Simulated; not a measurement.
# OH on GaN (100), part 2 of 4

The task, for GaN: cut and relax a (100) slab, then find where and how strongly OH adsorbs.

DFT PBE+D3(BJ), scalar-relativistic, plane waves, PAW. The steps go on from the part before.

**4. OH put at a top (N) site**

The COD entry's cell or inner coordinates are ideal or old and differ from later refinements, so a difference from it is no clean test against experiment.

With the adsorbate the run is spin-polarised.

File input.yaml:

```yaml
crystal:
  lattice:
    - [6.3931260421, 0.0, 0.0]
    - [0.0, 5.2085710332, 0.0]
    - [0.0, 0.0, 26.3393778224]
  atoms:
    - { symbol: Ga, position: [0.5, 0.0008110333, 0.3227107359] }
    - { symbol: Ga, position: [0.0, 0.0008110333, 0.3227107359] }
    - { symbol: "N", position: [0.5, 0.6241889667, 0.3227107359] }
    - { symbol: "N", position: [0.0, 0.6241889667, 0.3227107359] }
    - { symbol: Ga, position: [0.75, 0.5008110333, 0.357744527] }
    - { symbol: Ga, position: [0.25, 0.5008110333, 0.357744527] }
    - { symbol: "N", position: [0.75, 0.1241889667, 0.357744527] }
    - { symbol: "N", position: [0.25, 0.1241889667, 0.357744527] }
    - { symbol: Ga, position: [0.75, 0.0008110333, 0.4278121092] }
    - { symbol: Ga, position: [0.25, 0.0008110333, 0.4278121092] }
    - { symbol: "N", position: [0.75, 0.6241889667, 0.4278121092] }
    - { symbol: "N", position: [0.25, 0.6241889667, 0.4278121092] }
    - { symbol: Ga, position: [0.0, 0.4985855045, 0.4608381377] }
    - { symbol: Ga, position: [0.5, 0.4985855045, 0.4608381377] }
    - { symbol: "N", position: [0.0, 0.1229993672, 0.4618883636] }
    - { symbol: "N", position: [0.5, 0.1229993672, 0.4618883636] }
    - { symbol: Ga, position: [0.0, 0.0043984817, 0.5361282166] }
    - { symbol: Ga, position: [0.5, 0.0043984817, 0.5361282166] }
    - { symbol: "N", position: [0.0, 0.6289320429, 0.533663122] }
    - { symbol: "N", position: [0.5, 0.6289320429, 0.533663122] }
    - { symbol: Ga, position: [0.25, 0.4697423871, 0.5575216396] }
    - { symbol: Ga, position: [0.75, 0.4697423871, 0.5575216396] }
    - { symbol: "N", position: [0.25, 0.1228212711, 0.5671397584] }
    - { symbol: "N", position: [0.75, 0.1228212711, 0.5671397584] }
    - { symbol: O, position: [0.75, 0.1228212711, 0.6195327955], spin: 1.0 }
    - { symbol: H, position: [0.7098727189, 0.0638990815, 0.6529428482] }
basis:
  ecutwfc: 420
kpoints:
  mp_grid: { grid: [4, 5, 1] }
hamiltonian:
  xc: pbe
  dispersion: d3bj
scf:
  occupations: { method: gaussian, width: 0.05 }
output:
  forces: true
  eigenvalues: true
  populations: true
magnetization:
  spin_polarized: true
relax:
  adjacent_minimum: "off"
  f_tol: 0.03
  max_steps: 70
  constraints: [{ sites: [0, 1, 2, 3, 4, 5, 6, 7, 8, 9, 10, 11] }]
efield:
  axis: 3
  dipole_correction: true
```

Run with:

```console
$ dft run input.yaml --threads 8 --pin off --max-ram 22528MiB --backend cpu --events-out ev --progress --plain --runs-dir out
```

What it wrote:

```text
Warning: RAYON_NUM_THREADS=8 ignored (pool sized by the plan → 8); use --threads N
[... 4 set-up lines as earlier in the session ...]
Pseudopotential: O, paw, valence charge 6, recommended cutoff 420 eV (normal), O.paw
Pseudopotential: H, paw, valence charge 1, recommended cutoff 420 eV (normal), H.paw
[... 5 set-up lines as earlier in the session ...]
Crystal: 26 atoms, lattice volume = 877.076 Å³
Basis set: ecut = 420 eV, 17201 PW (Γ), exchange–correlation on 90×72×360 points (8 copies of the dense FFT grid, shifted against one another)
Bands: 138, of which v1, the nominal top of the filled ones, is band 112 counted from 1 (111 counted from 0)
Symmetry: 1 space group operations
k-points: 11 of 20 (time reversal used)
[... 2 set-up lines as earlier in the session ...]
Non-local potential: O, projectors of the file, l = 0: 2, l = 1: 2, l = 2: 1
Non-local potential: H, projectors of the file, l = 0: 2, l = 1: 1
[... 3 set-up lines as earlier in the session ...]
PAW one-centre angular grid: O, 110 points (default); XC on 64 Gauss nodes
PAW one-centre angular grid: H, 110 points (default); XC on 64 Gauss nodes
Initial density: superposition of atomic densities (neutral atoms: chi_scale 0, normalization atom)
Starting moments: Σ|m| = 1 μB on 1 of 26 sites
[... 2 set-up lines as earlier in the session ...]
SCF iter   1: F=—  HF=-50618.401933 eV  |F-HF|=—  |Δ(HF+E_count)|=         —  Δρ=5.00e-2 (↑4.70e-2 ↓5.00e-2)  dr2=1.03e2  dr2_m=7.02e-1  M=0.000 μB ∫|m|=0.194 μB  β_m=0.30  ethr=3.10e-3  p=0.000 e·Å  D=1.44e-6 V/Å  ΔV_dip=-0.00 eV  dr2_dipole=1.43e0  V_vac-E_F(+/−)=6.14/6.14 eV  ⟨swp⟩=6.6  Hψ=12254  notcnv=0  defer=240
efield: sawtooth ramp at fractional position 0.9378 (placed from the atoms, in the widest stretch of the axis that holds none; the zero of the levels goes with the place), width 0.1000; the density the first Hamiltonian is built on has a dipole p = 0.000 e·Å; the dipole correction subtracts the counter field D = 1.44e-6 V/Å, which shifts the + side's vacuum level by -0.00 eV against the − side's; the planar-averaged density in the ramp window peaks in size at 8.2e-6 e/Å³
preconditioner: auto → Resta (q_TF=auto, 2.172 Å⁻¹)  ε∞=2.4  [insulator: Δε(μ)=0.268 eV  Ē_g=15.672 eV  σ=0.050 eV  W_gap=1.00  n_scr=148 (ndim 8)  ℏωp=18.7 eV  f_vac=0.613  D(μ)=0.00/eV (n_scr^D=0)  ε∞_Penn≈2.4  vacuum switching on, ρ_ref=1.8e-2 e/Å³]
spin=Collinear: Resta preconditioning applied to the charge; magnetization (m = ρ↑ − ρ↓) channel mixes plain (no charge-response kernel on spin).
SCF iter   2: F=—  HF=-50594.022301 eV  |F-HF|=—  |Δ(HF+E_count)|=    2.44e1  Δρ=2.08e-2 (↑1.84e-2 ↓2.08e-2)  dr2=1.48e1  dr2_m=3.55e-1  M=0.083 μB ∫|m|=0.189 μB  β_m=0.30  ethr=3.10e-3  p=0.516 e·Å  D=1.06e-1 V/Å  ΔV_dip=-2.80 eV  dr2_dipole=8.71e-1  V_vac-E_F(+/−)=3.59/6.40 eV  ⟨swp⟩=3.9  Hψ=6468  notcnv=0  defer=432  κ⁻¹=1.0e0(r=1)
SCF iter   3: F=—  HF=-50591.534057 eV  |F-HF|=—  |Δ(HF+E_count)|=    2.49e0  Δρ=1.22e-2 (↑1.22e-2 ↓1.19e-2)  dr2=8.30e0  dr2_m=2.02e-1  M=0.004 μB ∫|m|=0.140 μB  β_m=0.30  ethr=3.10e-3  p=0.072 e·Å  D=1.48e-2 V/Å  ΔV_dip=-0.39 eV  dr2_dipole=2.81e0  V_vac-E_F(+/−)=3.79/4.18 eV  ⟨swp⟩=3.1  Hψ=5079  notcnv=0  defer=478  κ⁻¹=4.5e-1(r=2)
SCF iter   4: F=—  HF=-50591.065626 eV  |F-HF|=—  |Δ(HF+E_count)|=   4.68e-1  Δρ=9.60e-3 (↑9.53e-3 ↓9.60e-3)  dr2=2.46e0  dr2_m=1.09e-1  M=0.064 μB ∫|m|=0.132 μB  β_m=0.30  ethr=3.10e-3  p=0.439 e·Å  D=9.06e-2 V/Å  ΔV_dip=-2.39 eV  dr2_dipole=5.57e-1  V_vac-E_F(+/−)=2.69/5.07 eV  ⟨swp⟩=2.2  Hψ=3607  notcnv=0  defer=474  κ⁻¹=6.3e-3(r=3)
SCF iter   5: F=—  HF=-50590.971590 eV  |F-HF|=—  |Δ(HF+E_count)|=   9.40e-2  Δρ=5.02e-3 (↑5.02e-3 ↓4.09e-3)  dr2=3.26e0  dr2_m=6.24e-2  M=0.012 μB ∫|m|=0.087 μB  β_m=0.30  ethr=1.11e-3  p=0.186 e·Å  D=3.84e-2 V/Å  ΔV_dip=-1.01 eV  dr2_dipole=1.42e0  V_vac-E_F(+/−)=3.00/4.01 eV  ⟨swp⟩=2.1  Hψ=3664  notcnv=0  defer=475  κ⁻¹=1.9e-3(r=4)
SCF iter   6: F=—  HF=-50590.879040 eV  |F-HF|=—  |Δ(HF+E_count)|=   9.26e-2  Δρ=2.47e-3 (↑2.47e-3 ↓2.35e-3)  dr2=4.90e-1  dr2_m=3.36e-2  M=0.064 μB ∫|m|=0.100 μB  β_m=0.30  ethr=1.11e-3  p=0.374 e·Å  D=7.71e-2 V/Å  ΔV_dip=-2.03 eV  dr2_dipole=2.34e-1  V_vac-E_F(+/−)=2.44/4.48 eV  ⟨swp⟩=2.7  Hψ=3410  notcnv=0  defer=465  κ⁻¹=3.8e-4(r=5)
SCF iter   7: F=—  HF=-50590.859661 eV  |F-HF|=—  |Δ(HF+E_count)|=   1.94e-2  Δρ=1.62e-3 (↑1.60e-3 ↓1.62e-3)  dr2=7.53e-3  dr2_m=1.88e-2  M=0.111 μB ∫|m|=0.132 μB  β_m=1.07  ethr=2.20e-4  p=0.299 e·Å  D=6.16e-2 V/Å  ΔV_dip=-1.62 eV  dr2_dipole=1.72e-4  V_vac-E_F(+/−)=2.55/4.17 eV  ⟨swp⟩=2.8  Hψ=3027  notcnv=0  defer=467
Mixer restart at iter 7: flushing history
spin-set hold released at iteration 7 (site moments contracting): the magnetisation degrees of freedom join the quasi-Newton model from the next iteration; the mixer history was flushed
SCF iter   8: F=—  HF=-50590.866879 eV  |F-HF|=—  |Δ(HF+E_count)|=   7.22e-3  Δρ=4.83e-4 (↑4.63e-4 ↓4.83e-4)  dr2=3.56e-3  dr2_m=7.95e-4  M=0.208 μB ∫|m|=0.216 μB  β_m=0.30  ethr=3.37e-6  p=0.292 e·Å  D=6.03e-2 V/Å  ΔV_dip=-1.59 eV  dr2_dipole=1.12e-4  V_vac-E_F(+/−)=2.56/4.15 eV  ⟨swp⟩=2.6  Hψ=5572  notcnv=0  defer=464  κ⁻¹=1.0e0(r=1)
density mixer auto → broyden: no gap read (density of states about μ 0.34 of a free-electron gas's, 148 screened modes)
SCF iter   9: F=—  HF=-50590.870029 eV  |F-HF|=—  |Δ(HF+E_count)|=   3.15e-3  Δρ=4.65e-4 (↑4.65e-4 ↓3.97e-4)  dr2=3.83e-3  dr2_m=1.02e-3  M=0.266 μB ∫|m|=0.273 μB  β_m=0.30  ethr=1.60e-6  p=0.296 e·Å  D=6.11e-2 V/Å  ΔV_dip=-1.61 eV  dr2_dipole=1.26e-3  V_vac-E_F(+/−)=2.55/4.16 eV  ⟨swp⟩=2.0  Hψ=4218  notcnv=0  defer=464  κ⁻¹=3.7e-1(r=2)
SCF iter  10: F=—  HF=-50590.871215 eV  |F-HF|=—  |Δ(HF+E_count)|=   1.19e-3  Δρ=4.33e-4 (↑4.33e-4 ↓4.26e-4)  dr2=1.17e-3  dr2_m=1.14e-3  M=0.293 μB ∫|m|=0.300 μB  β_m=0.40  ethr=1.60e-6  p=0.290 e·Å  D=5.99e-2 V/Å  ΔV_dip=-1.58 eV  dr2_dipole=3.60e-6  V_vac-E_F(+/−)=2.56/4.14 eV  ⟨swp⟩=1.5  Hψ=2714  notcnv=0  defer=464  κ⁻¹=8.7e-3(r=3)
SCF iter  11: F=—  HF=-50590.878173 eV  |F-HF|=—  |Δ(HF+E_count)|=   6.96e-3  Δρ=3.77e-4 (↑3.77e-4 ↓3.45e-4)  dr2=2.71e-4  dr2_m=9.92e-4  M=0.380 μB ∫|m|=0.391 μB  β_m=1.20  ethr=5.26e-7  p=0.288 e·Å  D=5.95e-2 V/Å  ΔV_dip=-1.57 eV  dr2_dipole=4.41e-8  V_vac-E_F(+/−)=2.57/4.13 eV  ⟨swp⟩=2.6  Hψ=5314  notcnv=0  defer=463  κ⁻¹=1.4e-3(r=4)
SCF iter  12: F=—  HF=-50590.885456 eV  |F-HF|=—  |Δ(HF+E_count)|=   7.28e-3  Δρ=1.93e-4 (↑1.93e-4 ↓1.17e-4)  dr2=6.93e-4  dr2_m=1.50e-4  M=0.460 μB ∫|m|=0.489 μB  β_m=1.20  ethr=1.21e-7  p=0.290 e·Å  D=5.97e-2 V/Å  ΔV_dip=-1.57 eV  dr2_dipole=7.06e-5  V_vac-E_F(+/−)=2.58/4.16 eV  ⟨swp⟩=4.0  Hψ=7781  notcnv=0  defer=463  κ⁻¹=6.8e-4(r=5)
SCF iter  13: F=—  HF=-50590.885983 eV  |F-HF|=—  |Δ(HF+E_count)|=   5.27e-4  Δρ=1.43e-4 (↑1.43e-4 ↓8.19e-5)  dr2=6.72e-4  dr2_m=5.49e-5  M=0.478 μB ∫|m|=0.511 μB  β_m=1.20  ethr=1.21e-7  p=0.290 e·Å  D=5.98e-2 V/Å  ΔV_dip=-1.58 eV  dr2_dipole=6.77e-5  V_vac-E_F(+/−)=2.58/4.16 eV  ⟨swp⟩=2.7  Hψ=5342  notcnv=0  defer=466  κ⁻¹=4.5e-4(r=6)
SCF iter  14: F=—  HF=-50590.886022 eV  |F-HF|=—  |Δ(HF+E_count)|=   3.88e-5  Δρ=4.91e-5 (↑4.46e-5 ↓4.91e-5)  dr2=9.81e-5  dr2_m=2.09e-6  M=0.491 μB ∫|m|=0.527 μB  β_m=1.20  ethr=1.21e-7  p=0.291 e·Å  D=6.00e-2 V/Å  ΔV_dip=-1.58 eV  dr2_dipole=7.14e-6  V_vac-E_F(+/−)=2.57/4.15 eV  ⟨swp⟩=2.8  Hψ=5251  notcnv=0  defer=468  κ⁻¹=3.9e-4(r=7)
SCF iter  15: F=—  HF=-50590.886026 eV  |F-HF|=—  |Δ(HF+E_count)|=   4.01e-6  Δρ=2.42e-5 (↑2.42e-5 ↓2.03e-5)  dr2=2.13e-5  dr2_m=8.11e-7  M=0.487 μB ∫|m|=0.522 μB  β_m=1.20  ethr=1.01e-8  p=0.292 e·Å  D=6.03e-2 V/Å  ΔV_dip=-1.59 eV  dr2_dipole=4.12e-6  V_vac-E_F(+/−)=2.57/4.15 eV  ⟨swp⟩=20.5  Hψ=20886  notcnv=0  κ⁻¹=2.5e-4(r=8)
SCF iter  16: F=—  HF=-50590.886031 eV  |F-HF|=—  |Δ(HF+E_count)|=   4.70e-6  Δρ=1.24e-5 (↑1.24e-5 ↓1.09e-5)  dr2=1.04e-5  dr2_m=6.37e-8  M=0.488 μB ∫|m|=0.524 μB  β_m=1.20  ethr=9.55e-9  p=0.293 e·Å  D=6.04e-2 V/Å  ΔV_dip=-1.59 eV  dr2_dipole=2.74e-6  V_vac-E_F(+/−)=2.56/4.15 eV  ⟨swp⟩=9.5  Hψ=11281  notcnv=0  κ⁻¹=1.8e-4(r=8)
SCF iter  17: F=—  HF=-50590.886032 eV  |F-HF|=—  |Δ(HF+E_count)|=   1.30e-6  Δρ=5.10e-6 (↑5.10e-6 ↓4.76e-6)  dr2=4.68e-7  dr2_m=6.67e-8  M=0.488 μB ∫|m|=0.524 μB  β_m=1.20  ethr=4.65e-9  p=0.293 e·Å  D=6.04e-2 V/Å  ΔV_dip=-1.59 eV  dr2_dipole=5.95e-10  V_vac-E_F(+/−)=2.56/4.15 eV  ⟨swp⟩=7.7  Hψ=10529  notcnv=0  κ⁻¹=1.4e-4(r=8)
SCF iter  18: F=-50590.886033 eV  HF=-50590.886032 eV  |F-HF|=1.34e-8  |Δ(HF+E_count)|=   5.65e-7  Δρ=2.29e-6 (↑2.29e-6 ↓2.20e-6)  dr2=1.24e-7  dr2_m=4.13e-9  M=0.488 μB ∫|m|=0.523 μB  ethr=2.10e-10  p=0.293 e·Å  D=6.04e-2 V/Å  ΔV_dip=-1.59 eV  dr2_dipole=8.33e-9  V_vac-E_F(+/−)=2.56/4.15 eV  ⟨swp⟩=8.0  Hψ=8726  notcnv=0
SCF 1 converged in 18 iterations: F = -50590.886033 eV  dr2 = 1.24e-7
relax step   1: F+E_penalty+E_count = -50590.88603250 eV  Δ(F+E_penalty+E_count) = +0.000e0 eV  max|allowed force component| = 3.126e0 eV/Å  Δτ_max = 0.0000 Å  (18 SCF iters, dr2 threshold 2.25e-5 eV, accepted)
[... 22 lines left out ...]
relax step   2: F+E_penalty+E_count = -50591.85222398 eV  Δ(F+E_penalty+E_count) = -9.662e-1 eV  max|allowed force component| = 3.079e0 eV/Å  Δτ_max = 0.1947 Å  (10 SCF iters, dr2 threshold 1.00e-4 eV, accepted)
[... 63 lines left out ...]
relax step   5: F+E_penalty+E_count = -50593.06787102 eV  Δ(F+E_penalty+E_count) = -9.029e-2 eV  max|allowed force component| = 3.111e-1 eV/Å  Δτ_max = 0.1301 Å  (10 SCF iters, dr2 threshold 5.40e-5 eV, accepted)
[... 80 lines left out ...]
relax step  10: F+E_penalty+E_count = -50593.25219795 eV  Δ(F+E_penalty+E_count) = -5.206e-2 eV  max|allowed force component| = 1.643e0 eV/Å  Δτ_max = 0.1934 Å  (6 SCF iters, dr2 threshold 1.00e-4 eV, accepted)
[... 65 lines left out ...]
relax step  14: F+E_penalty+E_count = -50593.30536854 eV  Δ(F+E_penalty+E_count) = -5.304e-4 eV  max|allowed force component| = 1.640e-2 eV/Å  Δτ_max = 0.0067 Å  (8 SCF iters, accepted)
SCF converged after 8 iterations
Stability not checked: this state was not tested for a lower state beside it, because the mixer in use, unlike msr1, does not test its closes by its own steps (another_mixer; see scf.mixing.algorithm and scf.lower_state_search)
Magnetization: 0.8989 μB (111.9495 up, 111.0505 down)
Absolute magnetization: 0.9483 μB (∫|ρ↑−ρ↓|, with the PAW one-centre terms)
Spin contamination: 0.0085 ħ² per cell (⟨S²⟩ above its minimum at these occupations)
Per-site moments (μB) at R_I (Å): [(0.0008165451345234113, 0.8061150337926587), (0.0009313611949445642, 0.8061150337926589), (0.002112947470315932, 0.8061150337926588), (0.0020638652794366026, 0.8061150337926589), (0.0002157709825908871, 0.8061150337877071), (0.0005106315561714378, 0.8061150337877071), (0.0018986946513610745, 0.806115033787707), (0.0016066493779065309, 0.806115033787707), (0.00025905482613428684, 0.7991635923985256), (0.00013504217000438604, 0.8037694173196651), (0.003360736364591621, 0.7951611980272165), (0.013861199666070263, 0.8044684487253225), (0.0028234506633594415, 0.7975930722868427), (0.0031341489435190834, 0.7951611980272165), (0.0018788668242953237, 0.8041487376437783), (0.002266211951175886, 0.7991635923985256), (0.0012386260088270685, 0.7860732765623056), (0.0012912555923051316, 0.7848517083919321), (0.04681352233743787, 0.7873112178562726), (0.05233439558814433, 0.7873647656261636), (0.00021944134118687141, 0.7605269910113374), (0.09831328554815928, 0.8224320222576318), (0.005332586267435721, 0.7605269910113374), (0.05002945144269749, 0.6122154815324695), (0.015006991353934943, 0.4044647702376366), (0.0004652660855306157, 0.4044647702376366)]
Free energy (F): -50593.305369 eV
Harris-Foulkes:  -50593.305369 eV  (|F-HF|=8.38e-9)
Internal energy: -50593.302543 eV  (E = F + TS)
E sigma→0 (E₀):  -50593.303956 eV
Entropy (-TS):   -0.002825 eV (-0.109 meV/atom)
Fermi energy:    0.867792 eV
Dipole field:    D = 0.007267 V/Å  (p = 0.035224 e·Å, saw-weighted, corrected)
Work function:   Φ+ = 3.9454 eV   Φ− = 4.1368 eV
Levels:          The Fermi level and band energies are counted from a zero that moves with the ramp; work functions are not
--- Per-component energies (eV) ---
  E_band       = -2355.034460
  E_kinetic    = 3132.545794
  E_local      = -299614.804298  (includes V_loc(G=0)·N_el)
  E_nonlocal   = 5735.860694
  E_hartree    = 147680.685844
  E_xc         = -1620.014810
  E_vxc        = -1703.140503  (∫ρ·V_xc dr)
  E_paw        = -25592.022724  (= ΣΔE_a)
  E_vpaw       = -5268.466908  (= ΣTr[D̂ρ^β])
  E_aug_tail   = 0.001598  (compensation charges beyond the density's cutoff)
  E_efield     = 0.000128  (sawtooth field / dipole correction)
  E_vefield    = 1.592967  (∫n·V_field dr)
  E_ewald      = 119689.097568
  E_disp       = -4.652337  (pairwise vdW)
  E_smearing   = -0.002825  (= −TS)
  E_closure    = 0.000000  (closes the sum)
  Σ components = -50593.305369   (vs F -50593.305369, Δ=0.00e0)
--- Forces (eV/Å), atoms counted from 1 ---
  atom   1  Ga     0.00564547    -1.99179881     1.34990589
  atom   2  Ga    -0.00555730    -1.99186146     1.34043309
  atom   3  N     -0.00153274     0.65759447     0.40914574
  atom   4  N      0.00164421     0.66036167     0.40456807
  atom   5  Ga     0.01476257     1.08599599    -1.65476445
  atom   6  Ga    -0.01478395     1.08902139    -1.62453668
  atom   7  N      0.01878699     0.51098525    -0.97432091
  atom   8  N     -0.01903374     0.51649147    -0.94090740
  atom   9  Ga     0.11980628    -0.39712757     0.12461148
  atom  10  Ga    -0.12001191    -0.33911518     0.13902783
  atom  11  N      0.05718080     0.13713990     0.60802627
  atom  12  N     -0.05890212     0.05813838     0.81622274
  atom  13  Ga    -0.00046344     0.00316259    -0.00457947
  atom  14  Ga     0.00222021    -0.00024822    -0.01261875
  atom  15  N     -0.00024589     0.00214212     0.00343872
  atom  16  N      0.00205919     0.00168261     0.00683726
  atom  17  Ga    -0.00498910     0.00115408     0.00367204
  atom  18  Ga     0.00517864     0.00626113     0.00212124
  atom  19  N     -0.00108921    -0.00176338     0.00205968
  atom  20  N     -0.00093580    -0.00624518     0.00188781
  atom  21  Ga    -0.00370510    -0.00608522     0.00532367
  atom  22  Ga     0.00338767    -0.00560888     0.00738047
  atom  23  N      0.00013947     0.00266721     0.00376044
  atom  24  N      0.00036859     0.00148585    -0.00429827
  atom  25  O      0.00699859     0.00253296    -0.01639563
  atom  26  H     -0.00691291     0.00302803     0.00412409
  max |Σ_I F_I| component: 1.25e-4 eV/Å
--- Band table (eV; the first three rows and the last of 22) ---
[... 4 lines left out ...]
--- Relaxed structure (14 steps of the walk, 14 accepted, 0 SCFs on fresh bases) ---
  F+E_penalty+E_count = -50593.30536854 eV   max|allowed force component| = 1.640e-2 eV/Å
  atoms:
    - { symbol: Ga, position: [0.49999999999999994, 0.0008110333, 0.32271073589999993] }
    - { symbol: Ga, position: [0.0, 0.0008110333, 0.32271073589999993] }
    - { symbol: N, position: [0.49999999999999994, 0.6241889666999999, 0.32271073589999993] }
    - { symbol: N, position: [0.0, 0.6241889666999999, 0.32271073589999993] }
    - { symbol: Ga, position: [0.7499999999999999, 0.5008110332999999, 0.3577445269999999] }
    - { symbol: Ga, position: [0.24999999999999997, 0.5008110332999999, 0.3577445269999999] }
    - { symbol: N, position: [0.7499999999999999, 0.12418896669999997, 0.3577445269999999] }
    - { symbol: N, position: [0.24999999999999997, 0.12418896669999997, 0.3577445269999999] }
    - { symbol: Ga, position: [0.7499999999999999, 0.0008110333, 0.42781210919999996] }
    - { symbol: Ga, position: [0.24999999999999997, 0.0008110333, 0.42781210919999996] }
    - { symbol: N, position: [0.7499999999999999, 0.6241889666999999, 0.42781210919999996] }
    - { symbol: N, position: [0.24999999999999997, 0.6241889666999999, 0.42781210919999996] }
    - { symbol: Ga, position: [-0.0022733017572470096, 0.5025008574842004, 0.46237288864374776] }
    - { symbol: Ga, position: [0.5021407522907109, 0.5028462778795136, 0.4618862684090899] }
    - { symbol: N, position: [-0.0011531525323243911, 0.12473401740639083, 0.46287153965819483] }
    - { symbol: N, position: [0.5010615693199202, 0.12621470054266404, 0.4616401152254359] }
    - { symbol: Ga, position: [0.00986944915595221, 0.0005913229581844673, 0.5344036058721502] }
    - { symbol: Ga, position: [0.4920664260738699, 0.00026058345624622976, 0.5320351564033611] }
    - { symbol: N, position: [-0.0028861720644294984, 0.6260450887619166, 0.5346914171869589] }
    - { symbol: N, position: [0.5034778431524374, 0.6265955502876036, 0.533668232802048] }
    - { symbol: Ga, position: [0.25120877932721153, 0.4737622175756403, 0.5579369723533836] }
    - { symbol: Ga, position: [0.7491022742680724, 0.5120054515280739, 0.574660247664212] }
    - { symbol: N, position: [0.25420746951839335, 0.12346320043544093, 0.56797173029232] }
    - { symbol: N, position: [0.748262688205565, 0.1230853636141205, 0.5662932746976959] }
    - { symbol: O, position: [0.7485032632314471, -0.008337330650729072, 0.6162895851480277] }
    - { symbol: H, position: [0.6104868067342624, 0.030736489935935307, 0.6305684084850222] }
--- Löwdin populations: 26 sites ---
  site symbol       q [e]    m [muB]
     0     Ga     12.2067     0.0070
     1     Ga     12.2078     0.0077
     2      N      5.7268     0.0023
     3      N      5.7271     0.0022
     4     Ga     12.2492     0.0014
     5     Ga     12.2504     0.0016
     6      N      5.7227     0.0021
     7      N      5.7223     0.0017
     8     Ga     12.2227     0.0017
     9     Ga     12.2248     0.0010
    10      N      5.7389     0.0034
    11      N      5.7390     0.0159
    12     Ga     12.2467     0.0134
    13     Ga     12.2447     0.0144
    14      N      5.7388     0.0018
    15      N      5.7391     0.0023
    16     Ga     12.2153     0.0096
    17     Ga     12.2445     0.0084
    18      N      5.7263     0.0499
    19      N      5.7295     0.0579
    20     Ga     12.1851     0.0074
    21     Ga     12.4418     0.5594
    22      N      5.7642     0.0061
    23      N      5.3758     0.0738
    24      O      6.3820     0.0317
    25      H      0.5929     0.0069
  spilling = 0.002847 (of n_electrons = 223.000000)
```

Run time: 10 min. Hardware: 8 threads of Intel Xeon Platinum 8488C (Sapphire Rapids), shared host; peak memory 5.3 GiB.

Step by step:

| step | energy from step 1 (eV/cell) | largest force component (eV/Å) |
| --- | --- | --- |
| 1 | 0.0000 | 3.1260 |
| 2 | -0.9662 | 3.0793 |
| 3 | -1.7901 | 2.4646 |
| 4 | -2.0915 | 0.7569 |
| 5 | -2.1818 | 0.3111 |
| 6 | -2.2565 | 0.2645 |
| 7 | -2.2864 | 0.4831 |
| 8 | -2.3032 | 0.2965 |
| 9 | -2.3141 | 1.7801 |
| 10 | -2.3662 | 1.6430 |
| 11 | -2.4088 | 0.1999 |
| 12 | -2.4176 | 0.0842 |
| 13 | -2.4188 | 0.0413 |
| 14 | -2.4193 | 0.0164 |

Step 1 is the start.

Read from this run: work function 3.95 eV (top face), 4.14 eV (bottom face); dipole along +c 0.035 e·Å per cell.

By site:

| atom | moment in the atom's sphere (μB) | Löwdin electrons |
| --- | --- | --- |
| Ga1 | 0.00 | 12.21 |
| Ga2 | 0.00 | 12.21 |
| N3 | 0.00 | 5.73 |
| N4 | 0.00 | 5.73 |
| Ga5 | 0.00 | 12.25 |
| Ga6 | 0.00 | 12.25 |
| N7 | 0.00 | 5.72 |
| N8 | 0.00 | 5.72 |
| Ga9 | 0.00 | 12.22 |
| Ga10 | 0.00 | 12.22 |
| N11 | 0.00 | 5.74 |
| N12 | 0.01 | 5.74 |
| Ga13 | 0.00 | 12.25 |
| Ga14 | 0.00 | 12.24 |
| N15 | 0.00 | 5.74 |
| N16 | 0.00 | 5.74 |
| Ga17 | 0.00 | 12.22 |
| Ga18 | 0.00 | 12.24 |
| N19 | 0.05 | 5.73 |
| N20 | 0.05 | 5.73 |
| Ga21 | 0.00 | 12.19 |
| Ga22 | 0.10 | 12.44 |
| N23 | 0.01 | 5.76 |
| N24 | 0.05 | 5.38 |
| O25 | 0.02 | 6.38 |
| H26 | 0.00 | 0.59 |

The Löwdin counts miss 0.63 of the 223 electrons, which the atomic orbitals do not span, so they are no charges.

[end of part 2 of 4]
